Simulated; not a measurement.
# SnSbS: one candidate of a structure search, part 3 of 3

Where does this trial cell of SnSbS go when cell and atoms are let free?

DFT PBE, scalar-relativistic, plane waves, PAW. The steps go on from the part before.

## (5) The same system, input altered

input.yaml reads:

```yaml
crystal:
  lattice:
    - [3.6434292035, 0.0, 0.0]
    - [-1.8217146018, 3.1553022471, 0.0]
    - [0.0, 0.0, 6.9026756707]
  atoms:
    - { symbol: Sn, position: [0.3333333333, 0.6666666667, 0.0405890143] }
    - { symbol: Sb, position: [0.0, 0.0, 0.6948446065] }
    - { symbol: S, position: [0.6666666667, 0.3333333333, 0.2645673892] }
basis:
  ecutwfc: 420
kpoints:
  mp_grid: { grid: [12, 12, 8] }
hamiltonian:
  xc: pbe
scf:
  occupations: { method: gaussian, width: 0.1 }
  convergence: { dr2_threshold: 1.0e-20 }
  max_iter: 80
output:
  forces: true
  eigenvalues: true
  stress: true
```

Launch:

```bash
$ dft run input.yaml --threads 1 --pin off --max-ram 2560MiB --backend cpu --events-out ev --progress --plain --runs-dir out
```

The program printed, cut to the lines that bear on the results:

```text
Warning: RAYON_NUM_THREADS=1 ignored (pool sized by the plan → 1); use --threads N
[...]
Pseudopotentials: kind: paw
Pseudopotential: Sn, paw, valence charge 14, recommended cutoff 420 eV (normal), Sn.paw
Pseudopotential: Sb, paw, valence charge 15, recommended cutoff 420 eV (normal), Sb.paw
Pseudopotential: S, paw, valence charge 6, recommended cutoff 420 eV (normal), S.paw
Functional definition: PBE
[...]
Crystal: 3 atoms, lattice volume = 79.354 Å³
[...]
Fermi energy:    8.963948 eV
[...]
--- Forces (eV/Å), atoms counted from 1 ---
  atom   1  Sn    -0.00000000     0.00000000     0.00463121
  atom   2  Sb     0.00000000    -0.00000000    -0.00090380
  atom   3  S      0.00000000    -0.00000000    -0.00372702
[...]
--- Stress (GPa, compression-positive) ---
       -0.007371      -0.000000       0.000000
       -0.000000      -0.007371      -0.000000
        0.000000      -0.000000       0.002090
  P = ⅓ Tr σ = -0.0042 GPa (-0.042 kbar)
--- Band table (eV; the first three rows and the last of 131) ---
[... band rows left out ...]
[...]
```

Wall time 97 s (1 thread of AMD EPYC (Zen 3), shared host); peak memory 0.49 GiB.

## (6) Can this result be trusted?

This run ends as converged. That alone doesn't make the input a sound one.

In the input, scf.convergence.dr2_threshold is 1.0e-20. The risk: threshold needlessly tight. Here it did no harm, as the sound run's energy shows (within 1 meV an atom).

The way back: delete scf.convergence.dr2_threshold (the default then holds).

```csv
run,ending,energy change,pressure (GPa),gap (eV),force (eV/Å),cycles,time
step 4,converged,0,0.0,0.00,0.00,-,6.3 min
altered,converged,0.0 meV/atom,0.0,0.00,0.00,21,97 s
```

Same state: the changed convergence setting leaves the energy within 0.5 meV/atom.

## (7) Results

The summary covers parts 1 to 3.

| quantity | value |
| --- | --- |
| symmetry at the end (tolerance 0.05 Å) | space group P3m1 (No. 156) |
| conventional cell | a = 3.643 Å, b = 3.643 Å, c = 6.903 Å, α = 90.00°, β = 90.00°, γ = 120.00° |
| volume | 26.45 Å³/atom |
| energy over the elements, grey Sn | -0.02 eV/atom |
| gap on the mesh | none (metal) |

The space group P3m1 (No. 156) is kept, at nearly the size of the first guess. The formation energy of this structure is too near zero to say whether it is bound against the elements. No finished test with a distortion of lower symmetry is shown, so the end may be a saddle point. The runs treat Sb without spin-orbit coupling. Spin polarisation is off in the runs that give these values; a magnetic solution could lie lower. Layers here are held mostly by dispersion, which this level lacks, so their spacing and the stiffness across them are unreliable there.
